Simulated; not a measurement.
**TiO2: convergence and cost**

This session on TiO2 sets out to see how the occupation rule and width moves the results, then make a cell with atoms moved and axes strained at random.

Computed with an electronic-structure code (DFT PBE, scalar-relativistic, plane waves, PAW, unless a step's input says otherwise).

1 further run of the same task is left out (set aside as unsound or not needed).

### Step 1. The system as given

It takes space group C2/c (No. 15, monoclinic). Conventional cell: a = 5.412 Å, b = 5.413 Å, c = 5.472 Å, α = 90.00°, β = 118.77°, γ = 90.00°. Around Ti (site symmetry 2) lie 6 O at 1.93 to 2.00 Å. O (site symmetry 1) is surrounded by 3 Ti at 1.93 to 2.00 Å.

Cell or atoms stand a little off a more symmetric structure (I4_1/amd at a tolerance of 0.3 Å), so results at this geometry aren't those of that ideal crystal.

As a file:

```cif
data_structure
_symmetry_space_group_name_H-M 'C2/c'
_symmetry_Int_Tables_number 15
_cell_length_a 5.4121
_cell_length_b 5.4133
_cell_length_c 5.4720
_cell_angle_alpha 90.000
_cell_angle_beta 118.768
_cell_angle_gamma 90.000
_cell_volume 140.53
loop_
_atom_site_label
_atom_site_type_symbol
_atom_site_symmetry_multiplicity
_atom_site_Wyckoff_symbol
_atom_site_fract_x
_atom_site_fract_y
_atom_site_fract_z
_atom_site_occupancy
Ti1 Ti 4 e 0.50000 0.36589 0.25000 1
O1 O 8 f 0.20999 0.87877 0.66715 1
```

Source of the structure: the Materials Project (structure only). It is taken as it stands there.

### Step 2. The base run, which the others are set against

File input.yaml:

```yaml
crystal:
  lattice:
    - [2.706034, -2.706655, 0.0]
    - [2.706034, 2.706655, 0.0]
    - [-2.633531, 0.0, 4.796637]
  atoms:
    - { symbol: Ti, position: [0.13411, 0.86589, 0.25] }
    - { symbol: Ti, position: [0.86589, 0.13411, 0.75] }
    - { symbol: O, position: [0.331221, 0.088755, 0.667149] }
    - { symbol: O, position: [0.668779, 0.911245, 0.332851] }
    - { symbol: O, position: [0.911245, 0.668779, 0.832851] }
    - { symbol: O, position: [0.088755, 0.331221, 0.167149] }
basis:
  ecutwfc: 420
kpoints:
  mp_grid: { grid: [8, 8, 6] }
hamiltonian:
  xc: pbe
scf:
  occupations: { method: gaussian, width: 0.02 }
output:
  forces: true
  stress: true
  eigenvalues: true
  populations: true
  write_density: true
  write_potential: true
  elf: true
  volumetric_format: npy
```

It was run beforehand and gave: -1212.9146 eV/atom at zero smearing, pressure -1.66 GPa, largest force 0.128 eV/Å, gap on the mesh 2.07 eV, in 6 SCF cycles and 7.2 s.

### Step 3. Occupation rule and width set to Methfessel–Paxton 0.22 eV

input.yaml: that of step 2 with these lines changed.

```diff
@@ -19,3 +19,3 @@
 scf:
-  occupations: { method: gaussian, width: 0.02 }
+  occupations: { method: methfessel_paxton, width: 0.22 }
 output:
@@ -24,6 +24 @@
   eigenvalues: true
-  populations: true
-  write_density: true
-  write_potential: true
-  elf: true
-  volumetric_format: npy
```

The run is started by

```bash
$ dft run input.yaml --threads 1 --pin off --max-ram 2560MiB --backend cpu --events-out ev --progress --plain --runs-dir out
```

The program printed, cut to the lines that bear on the results:

```text
Warning: RAYON_NUM_THREADS=1 ignored (pool sized by the plan → 1); use --threads N
[...]
Pseudopotentials: kind: paw
Pseudopotential: Ti, paw, valence charge 12, recommended cutoff 420 eV (normal), Ti.paw
Pseudopotential: O, paw, valence charge 6, recommended cutoff 420 eV (normal), O.paw
Functional definition: PBE
[...]
Crystal: 6 atoms, lattice volume = 70.264 Å³
Basis set: ecut = 420 eV, 1363 PW (Γ), exchange–correlation on 54×54×80 points (8 copies of the dense FFT grid, shifted against one another)
Bands: 30, of which v1, the nominal top of the filled ones, is band 24 counted from 1 (23 counted from 0)
Symmetry: 4 space group operations
Space group: C2/c (ITA 15), of the structure as read, at distance tolerance 4.1e-5 Å
k-points: 114 of 384
[...]
SCF iter   1: F=—  HF=-7277.485512 eV  |F-HF|=—  |Δ(HF+E_count)|=         —  Δρ=3.10e-3  dr2=2.05e-3  ethr=1.77e-3  ⟨swp⟩=4.5  Hψ=13572  notcnv=0
[...]
SCF iter   6: F=-7277.487363 eV  HF=-7277.487363 eV  |F-HF|=1.89e-7  |Δ(HF+E_count)|=   8.90e-7  S|Δr|=    0.00e0  Δρ=1.20e-5  dr2=7.25e-8  ethr=2.08e-10  ⟨swp⟩=5.2  Hψ=15017  notcnv=0
[...]
SCF converged after 6 iterations
Stability not checked: this state was not tested for a lower state beside it, because cold or Methfessel-Paxton smearing, or corrected tetrahedra, fill the levels in a way that the test cannot read (fill_not_monotonic; see scf.lower_state_search)
Free energy (F): -7277.487363 eV
[...]
E sigma→0 (E₀):  -7277.487363 eV
Fermi energy:    7.975846 eV
Step filling:    the computed levels leave a gap of 2.0745 eV = 9.4 smearing widths at the electron count; against every level under it full and every level over it empty, smearing changes F+E_penalty+E_count by +2.46e-10 meV and its σ→0 estimate by -2.61e-9 meV
[...]
--- Forces (eV/Å), atoms counted from 1 ---
  atom   1  Ti     0.00000000     0.05083728     0.00000000
  atom   2  Ti     0.00000000    -0.05083728     0.00000000
  atom   3  O      0.00950445    -0.03527797    -0.12280818
  atom   4  O     -0.00950445     0.03527797     0.12280818
  atom   5  O     -0.00950445    -0.03527797     0.12280818
  atom   6  O      0.00950445     0.03527797    -0.12280818
[...]
--- Stress (GPa, compression-positive) ---
       -1.834133       0.000000      -0.274640
        0.000000      -1.868876       0.000000
       -0.274642       0.000000      -1.283461
  P = ⅓ Tr σ = -1.6622 GPa (-16.622 kbar)
--- Band table (eV; the first three rows and the last of 114) ---
[...]
```

It took 4.9 s on 1 thread of Intel Xeon 6975P-C (Granite Rapids), shared host; peak memory 0.52 GiB.

This run gives -1212.9146 eV/atom at zero smearing, pressure -1.66 GPa, largest force 0.128 eV/Å and a gap of 2.07 eV on the mesh.

### Step 4. Occupation rule and width: Methfessel–Paxton 0.42 eV

input.yaml: that of step 3 with these lines changed.

```diff
@@ -19,3 +19,3 @@
 scf:
-  occupations: { method: methfessel_paxton, width: 0.22 }
+  occupations: { method: methfessel_paxton, width: 0.42 }
 output:
```

The run is started by

```bash
$ dft run input.yaml --threads 1 --pin off --max-ram 2560MiB --backend cpu --events-out ev --progress --plain --runs-dir out
```

The program printed, cut to the lines that bear on the results:

```text
[...]
SCF converged after 6 iterations
Stability not checked: this state was not tested for a lower state beside it, because cold or Methfessel-Paxton smearing, or corrected tetrahedra, fill the levels in a way that the test cannot read (fill_not_monotonic; see scf.lower_state_search)
Free energy (F): -7277.487352 eV
[...]
E sigma→0 (E₀):  -7277.487391 eV
Entropy (-TS):   0.000155 eV (0.026 meV/atom)
Fermi energy:    8.062276 eV
Step filling:    the computed levels leave a gap of 2.0744 eV = 4.9 smearing widths at the electron count; against every level under it full and every level over it empty, smearing changes F+E_penalty+E_count by +0.010 meV and its σ→0 estimate by -0.028 meV
[...]
--- Forces (eV/Å), atoms counted from 1 ---
  atom   1  Ti     0.00000000     0.05082069     0.00000000
  atom   2  Ti     0.00000000    -0.05082069     0.00000000
  atom   3  O      0.00950504    -0.03528586    -0.12286125
  atom   4  O     -0.00950504     0.03528586     0.12286125
  atom   5  O     -0.00950504    -0.03528586     0.12286125
  atom   6  O      0.00950504     0.03528586    -0.12286125
[...]
--- Stress (GPa, compression-positive) ---
       -1.834521       0.000000      -0.274726
        0.000000      -1.869256       0.000000
       -0.274728       0.000000      -1.283803
  P = ⅓ Tr σ = -1.6625 GPa (-16.625 kbar)
--- Band table (eV; the first three rows and the last of 114) ---
[...]
```

Wall time 5.1 s (1 thread of Intel Xeon 6975P-C (Granite Rapids), shared host); peak memory 0.52 GiB.

Result: -1212.9146 eV/atom at zero smearing, pressure -1.66 GPa, largest force 0.128 eV/Å and a gap of 2.07 eV on the mesh.

### Step 5. Occupation rule and width: Methfessel–Paxton 0.84 eV

input.yaml: that of step 4 with these lines changed.

```diff
@@ -19,3 +19,3 @@
 scf:
-  occupations: { method: methfessel_paxton, width: 0.42 }
+  occupations: { method: methfessel_paxton, width: 0.84 }
 output:
```

The run is started by

```bash
$ dft run input.yaml --threads 1 --pin off --max-ram 2560MiB --backend cpu --events-out ev --progress --plain --runs-dir out
```

The program printed, cut to the lines that bear on the results:

```text
Warning: RAYON_NUM_THREADS=1 ignored (pool sized by the plan → 1); use --threads N
band count auto-derived: 33 (N_el = 48.0; filled up to band 24; 30 by the electrons, moments and atoms)
[...]
[... 4 set-up lines as earlier in the session ...]
[...]
Crystal: 6 atoms, lattice volume = 70.264 Å³
Basis set: ecut = 420 eV, 1363 PW (Γ), exchange–correlation on 54×54×80 points (8 copies of the dense FFT grid, shifted against one another)
Bands: 33, of which v1, the nominal top of the filled ones, is band 24 counted from 1 (23 counted from 0)
[... 2 set-up lines as earlier in the session ...]
k-points: 114 of 384
[...]
Free energy (F): -7277.471205 eV
[...]
E sigma→0 (E₀):  -7277.502573 eV
Entropy (-TS):   0.125469 eV (20.912 meV/atom)
Fermi energy:    8.179434 eV
Step filling:    the computed levels leave a gap of 2.0421 eV = 2.4 smearing widths at the electron count; against every level under it full and every level over it empty, smearing changes F+E_penalty+E_count by +16.669 meV and its σ→0 estimate by -14.698 meV
[...]
--- Forces (eV/Å), atoms counted from 1 ---
  atom   1  Ti     0.00000000     0.04395406     0.00000000
  atom   2  Ti     0.00000000    -0.04395406     0.00000000
  atom   3  O      0.01273374    -0.04034885    -0.14256330
  atom   4  O     -0.01273374     0.04034885     0.14256330
  atom   5  O     -0.01273374    -0.04034885     0.14256330
  atom   6  O      0.01273374     0.04034885    -0.14256330
[...]
--- Stress (GPa, compression-positive) ---
       -2.142252       0.000000      -0.304321
        0.000000      -2.175279       0.000000
       -0.304321       0.000000      -1.637117
  P = ⅓ Tr σ = -1.9849 GPa (-19.849 kbar)
--- Band table (eV; the first three rows and the last of 114) ---
[...]
```

Run time: 5.4 s. Hardware: 1 thread of Intel Xeon 6975P-C (Granite Rapids), shared host; peak memory 0.53 GiB.

This run gives -1212.9171 eV/atom at zero smearing, pressure -1.98 GPa, largest force 0.149 eV/Å and a gap of 2.04 eV on the mesh.

### Step 6. Occupation rule and width: cold 0.11 eV

input.yaml: that of step 5 with these lines changed.

```diff
@@ -19,3 +19,3 @@
 scf:
-  occupations: { method: methfessel_paxton, width: 0.84 }
+  occupations: { method: cold, width: 0.11 }
 output:
```

The run is started by

```bash
$ dft run input.yaml --threads 1 --pin off --max-ram 2560MiB --backend cpu --events-out ev --progress --plain --runs-dir out
```

The program printed, cut to the lines that bear on the results:

```text
[...]
SCF converged after 6 iterations
Stability not checked: this state was not tested for a lower state beside it, because cold or Methfessel-Paxton smearing, or corrected tetrahedra, fill the levels in a way that the test cannot read (fill_not_monotonic; see scf.lower_state_search)
Free energy (F): -7277.487363 eV
[...]
E sigma→0 (E₀):  -7277.487363 eV
Fermi energy:    8.031713 eV
Step filling:    the computed levels leave a gap of 2.0745 eV = 18.9 smearing widths at the electron count; against every level under it full and every level over it empty, smearing changes F+E_penalty+E_count by -1.04e-42 meV and its σ→0 estimate by -4.42e-40 meV
[...]
--- Forces (eV/Å), atoms counted from 1 ---
  atom   1  Ti     0.00000000     0.05083724     0.00000000
  atom   2  Ti     0.00000000    -0.05083724     0.00000000
  atom   3  O      0.00950456    -0.03527796    -0.12280811
  atom   4  O     -0.00950456     0.03527796     0.12280811
  atom   5  O     -0.00950456    -0.03527796     0.12280811
  atom   6  O      0.00950456     0.03527796    -0.12280811
[...]
--- Stress (GPa, compression-positive) ---
       -1.834123       0.000000      -0.274640
        0.000000      -1.868866       0.000000
       -0.274642       0.000000      -1.283458
  P = ⅓ Tr σ = -1.6621 GPa (-16.621 kbar)
--- Band table (eV; the first three rows and the last of 114) ---
[...]
```

It took 4.9 s on 1 thread of Intel Xeon 6975P-C (Granite Rapids), shared host; peak memory 0.52 GiB.

This run gives -1212.9146 eV/atom at zero smearing, pressure -1.66 GPa, largest force 0.128 eV/Å and a gap of 2.07 eV on the mesh.

### Step 7. Occupation rule and width: cold 0.22 eV

input.yaml: that of step 6 with these lines changed.

```diff
@@ -19,3 +19,3 @@
 scf:
-  occupations: { method: cold, width: 0.11 }
+  occupations: { method: cold, width: 0.22 }
 output:
```

The run is started by

```bash
$ dft run input.yaml --threads 1 --pin off --max-ram 2560MiB --backend cpu --events-out ev --progress --plain --runs-dir out
```

The program printed, cut to the lines that bear on the results:

```text
[...]
SCF converged after 6 iterations
Stability not checked: this state was not tested for a lower state beside it, because cold or Methfessel-Paxton smearing, or corrected tetrahedra, fill the levels in a way that the test cannot read (fill_not_monotonic; see scf.lower_state_search)
Free energy (F): -7277.487363 eV
[...]
E sigma→0 (E₀):  -7277.487363 eV
Fermi energy:    8.127852 eV
Step filling:    the computed levels leave a gap of 2.0745 eV = 9.4 smearing widths at the electron count; against every level under it full and every level over it empty, smearing changes F+E_penalty+E_count by -2.88e-12 meV and its σ→0 estimate by -1.76e-10 meV
[...]
--- Forces (eV/Å), atoms counted from 1 ---
  atom   1  Ti     0.00000000     0.05083728     0.00000000
  atom   2  Ti     0.00000000    -0.05083728     0.00000000
  atom   3  O      0.00950445    -0.03527796    -0.12280818
  atom   4  O     -0.00950445     0.03527796     0.12280818
  atom   5  O     -0.00950445    -0.03527796     0.12280818
  atom   6  O      0.00950445     0.03527796    -0.12280818
[...]
--- Stress (GPa, compression-positive) ---
       -1.834133       0.000000      -0.274640
        0.000000      -1.868876       0.000000
       -0.274642       0.000000      -1.283461
  P = ⅓ Tr σ = -1.6622 GPa (-16.622 kbar)
--- Band table (eV; the first three rows and the last of 114) ---
[...]
```

It took 5 s on 1 thread of Intel Xeon 6975P-C (Granite Rapids), shared host; peak memory 0.51 GiB.

Result: -1212.9146 eV/atom at zero smearing, pressure -1.66 GPa, largest force 0.128 eV/Å and a gap of 2.07 eV on the mesh.

(Continued in part 2 of 2.)
